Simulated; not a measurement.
# Mg2C: one candidate of a structure search, part 3 of 3

The task: take a trial cell of Mg2C to zero force and stress.

DFT PBE, scalar-relativistic, plane waves, PAW. The steps go on from the part before.

## 5. Coarse relaxation, continued

The end of the coarse run is made exact in the group found at a tolerance of 0.06 Å and reduced to its primitive cell.

File input.yaml:

```yaml
crystal:
  lattice:
    - [3.2530103801, 0.0, 0.0]
    - [-1.62650519, 2.8171896279, 0.0]
    - [0.0, 0.0, 5.7457930171]
  atoms:
    - { symbol: Mg, position: [0.3333333333, 0.6666666667, 0.2205401959] }
    - { symbol: Mg, position: [0.3333333333, 0.6666666667, 0.7794598041] }
    - { symbol: C, position: [0.0, 0.0, 0.0] }
basis:
  ecutwfc: 420
kpoints:
  mp_grid: { grid: [6, 6, 4] }
hamiltonian:
  xc: pbe
scf:
  occupations: { method: gaussian, width: 0.1 }
  lower_state_search: "off"
output:
  forces: true
  stress: true
  eigenvalues: true
relax:
  adjacent_minimum: "off"
  f_tol: 0.04
  max_steps: 70
  cell: { stress_tol: 0.4 }
```

On the command line:

```bash
dft run input.yaml --threads 1 --pin off --max-ram 2560MiB --backend cpu --events-out ev --progress --plain --runs-dir out
```

What it wrote, shortened:

```text
[...]
relax step   4: F+E_penalty+E_count = -4096.17004727 eV  Δ(F+E_penalty+E_count) = -6.153e-4 eV  max|allowed force component| = 2.688e-3 eV/Å  Δτ_max = 0.0000 Å  P = +0.167 GPa  Ω = 53.275 Å³  stress off target by 3.31e-1 GPa  SCF on the basis re-selected at this cell (its energy is not [...]
SCF converged after 6 iterations
Free energy (F): -4096.170047 eV
[...]
E sigma→0 (E₀):  -4096.166025 eV
[...]
  cell:  # Å, volume = 53.2755 Å³
    - [3.2096199140289015, -2.8482433973832892e-11, 0.0]
    - [-1.6048099569897842, 2.7796123820556957, 0.0]
    - [0.0, 0.0, 5.9715855959807955]
  atoms:
    - { symbol: Mg, position: [0.33333333333333326, 0.6666666666666666, 0.2166413891334955] }
    - { symbol: Mg, position: [0.33333333333333326, 0.6666666666666666, 0.7833586108665047] }
    - { symbol: C, position: [3.0814879110195774e-33, -2.8783559898885975e-17, 0.0] }
```

Wall time 5.5 s (1 thread of Arm Neoverse V2, shared host); peak memory 0.3 GiB.

## 6. Spin check on a coarse mesh

File input.yaml:

```yaml
crystal:
  lattice:
    - [3.209619914, 0.0, 0.0]
    - [-1.604809957, 2.779612382, 0.0]
    - [0.0, 0.0, 5.971585596]
  atoms:
    - { symbol: Mg, position: [0.3333333333, 0.6666666667, 0.2166413891] }
    - { symbol: Mg, position: [0.3333333333, 0.6666666667, 0.7833586109] }
    - { symbol: C, position: [0.0, 0.0, 0.0], spin: 1.0 }
basis:
  ecutwfc: 420
kpoints:
  mp_grid: { grid: [6, 6, 4] }
hamiltonian:
  xc: pbe
scf:
  occupations: { method: gaussian, width: 0.1 }
  lower_state_search: "off"
output:
  forces: true
  stress: true
  eigenvalues: true
  populations: true
magnetization:
  spin_polarized: true
```

On the command line:

```bash
dft run input.yaml --threads 1 --pin off --max-ram 2560MiB --backend cpu --events-out ev --progress --plain --runs-dir out
```

What it wrote, shortened:

```text
[...]
SCF converged after 52 iterations
Magnetization: 0.0000 μB (12.0000 up, 12.0000 down)
Absolute magnetization: 0.0000 μB (∫|ρ↑−ρ↓|, with the PAW one-centre terms)
Spin contamination: 0.0000 ħ² per cell (⟨S²⟩ above its minimum at these occupations)
Per-site moments (μB) at R_I (Å): [(4.83145639237156e-8, 0.9322433565259179), (4.831456391758885e-8, 0.932243356525918), (4.030507587406696e-6, 0.9322433565259179)]
[...]
--- Band table (eV; the first three rows and the last of 42) ---
  k-point 0 ↑: bands = ["-69.7641", "-69.7561", "-36.5738", "-36.4946", "-36.4946", "-36.4945", "-36.4864", "-36.4864", "-5.4069", "1.4200", "2.0458", "6.7761", "6.7761", "9.9215", "12.5054", "14.1088", "16.7582"]
[...]
--- Löwdin populations: 3 sites ---
  site symbol       q [e]    m [muB]
     0     Mg      8.8321    -0.0000
     1     Mg      8.8321    -0.0000
     2      C      5.8657     0.0000
  spilling = 0.019589 (of n_electrons = 24.000000)
```

It took 21 s on 1 thread of Arm Neoverse V2, shared host; peak memory 0.34 GiB.

Site by site:

```
atom  Löwdin electrons
 Mg1              8.83
 Mg2              8.83
  C3              5.87
```

The Löwdin counts miss 0.47 of the 24 electrons, which the atomic orbitals do not span, so they are no charges.

The same cell is solved with trial moments on C. The largest site moment that stays is 0.00 μB and the cell's total 0.00 μB. The workflow keeps spin only above 0.25 μB on a site, so the next run goes without spin.

## 7. Full relaxation

The end of the coarse run is made exact in the group found at a tolerance of 0.06 Å and reduced to its primitive cell.

File input.yaml:

```yaml
crystal:
  lattice:
    - [3.209619914, 0.0, 0.0]
    - [-1.604809957, 2.779612382, 0.0]
    - [0.0, 0.0, 5.971585596]
  atoms:
    - { symbol: Mg, position: [0.3333333333, 0.6666666667, 0.2166413891] }
    - { symbol: Mg, position: [0.3333333333, 0.6666666667, 0.7833586109] }
    - { symbol: C, position: [0.0, 0.0, 0.0] }
basis:
  ecutwfc: 420
kpoints:
  mp_grid: { grid: [18, 18, 8] }
hamiltonian:
  xc: pbe
scf:
  occupations: { method: gaussian, width: 0.1 }
output:
  forces: true
  stress: true
  eigenvalues: true
  write_density: true
  write_potential: true
  elf: true
  volumetric_format: npy
relax:
  adjacent_minimum: "off"
  f_tol: 0.01
  max_steps: 80
  cell: { stress_tol: 0.05 }
```

On the command line:

```bash
dft run input.yaml --threads 1 --pin off --max-ram 2560MiB --backend cpu --events-out ev --progress --plain --runs-dir out
```

What it wrote, shortened:

```text
Warning: RAYON_NUM_THREADS=1 ignored (pool sized by the plan → 1); use --threads N
[...]
[... 4 set-up lines as earlier in the session ...]
[...]
Crystal: 3 atoms, lattice volume = 53.275 Å³
[...]
  cell:  # Å, volume = 52.5001 Å³
    - [3.1975962108195497, -6.6744960508334075e-19, 6.459509647418112e-19]
    - [-1.5987981054097749, 2.769199549614591, -3.229754823709041e-19]
    - [1.2018094291976963e-18, 3.204523975214376e-33, 5.929006402488883]
  atoms:
    - { symbol: Mg, position: [0.3333333333333333, 0.6666666666666666, 0.2208856836642242] }
    - { symbol: Mg, position: [0.3333333333333333, 0.6666666666666666, 0.7791143163357758] }
    - { symbol: C, position: [9.098532159111672e-39, -2.878355989888597e-17, -2.4208024374893986e-20] }
```

Run time: 67 s. Hardware: 1 thread of Arm Neoverse V2, shared host; peak memory 0.46 GiB.

Step by step:

```csv
step,energy from step 1 (eV/cell),largest force component (eV/Å),pressure (GPa),volume (Å³)
1,0.0000,0.1194,0.03,53.28
2,-0.0018,0.0145,0.31,52.07
3,-0.0032,0.0325,0.13,52.51
4,-0.0033,0.0155,0.06,52.50
5,-0.0033,0.0004,-0.01,52.50
6,-0.0029,0.0005,-0.02,52.50
```

Step 1 is the start. Step 6 repeats the geometry before it on a plane-wave basis chosen anew for that cell, so its energy need not be comparable with the rows above.

|  | before | after | change |
| --- | --- | --- | --- |
| a (Å) | 3.210 | 3.198 | -0.4 % |
| b (Å) | 3.210 | 3.198 | -0.4 % |
| c (Å) | 5.972 | 5.929 | -0.7 % |
| volume (Å³/atom) | 17.76 | 17.50 | -1.5 % |
| shortest distance (Å) | 2.260 | 2.263 | +0.2 % |
| space group (0.01 Å) | P-6m2 | P-6m2 | same |

The run keeps the 12 symmetry operations of the start, so it could not have lowered the symmetry.

Density in a lattice plane of the grid's cell (edges 3.20 and 5.93 Å, at 0.667 of the third edge), which holds Mg.

Ten even steps from '0' (0.05 e/Å³) to '9' (24.80 e/Å³):
```
000000000000
000000000000
000131000000
001696100000
001585100000
000111000000
000000000000
000000000000
000000000000
000000000000
000000000000
000000000000
000000000000
000111000000
001585100000
001696100000
000131000000
000000000000
000000000000
000000000000
```
Columns run along the first of these edges and rows up along the second, over one cell in 12 and 20 even steps from the bottom left corner. Atoms in the plane (fractional): Mg at (0.33, 0.22), Mg at (0.33, 0.78).

ELF in the same plane.

Values, 12 rows by 6 columns:
```
0.58 0.12 0.10 0.10 0.57 0.68
0.22 0.28 0.38 0.29 0.22 0.55
0.08 0.36 0.28 0.39 0.09 0.37
0.17 0.08 0.28 0.07 0.17 0.33
0.43 0.31 0.20 0.30 0.42 0.40
0.51 0.66 0.70 0.67 0.52 0.43
0.43 0.31 0.20 0.30 0.42 0.40
0.17 0.08 0.28 0.07 0.17 0.33
0.08 0.36 0.28 0.39 0.09 0.37
0.22 0.28 0.38 0.29 0.22 0.55
0.58 0.12 0.10 0.10 0.57 0.68
0.66 0.39 0.21 0.37 0.66 0.71
```
Columns run along the first of these edges and rows up along the second, over one cell in 6 and 12 even steps from the bottom left corner. Atoms in the plane (fractional): Mg at (0.33, 0.22), Mg at (0.33, 0.78).

Both are smooth fields of the valence electrons: close to the nuclei they are not physical.

The highest ELF values outside the cores: 0.84 in the shell around C, 0.8 Å from C; 0.70 between the atoms, 1.7 Å from Mg.

## 8. Results

This closing draws on all 3 parts. Changes of volume or cell count from the first structure of part 1.

```
                              quantity                                                                       value
symmetry at the end (tolerance 0.05 Å)                                                 space group P-6m2 (No. 187)
                     conventional cell  a = 3.198 Å, b = 3.198 Å, c = 5.929 Å, α = 90.00°, β = 90.00°, γ = 120.00°
                                volume                                                               17.50 Å³/atom
              energy over the elements                                                               +0.79 eV/atom
                       gap on the mesh                                                                none (metal)
```

In words: The space group P-6m2 (No. 187) is kept, and the volume per atom shrinks by 15.9 % from the first guess. With a positive formation energy it can't be a ground state. No finished test with a distortion of lower symmetry is shown, so the end may be a saddle point. Other magnetic orders were not searched.
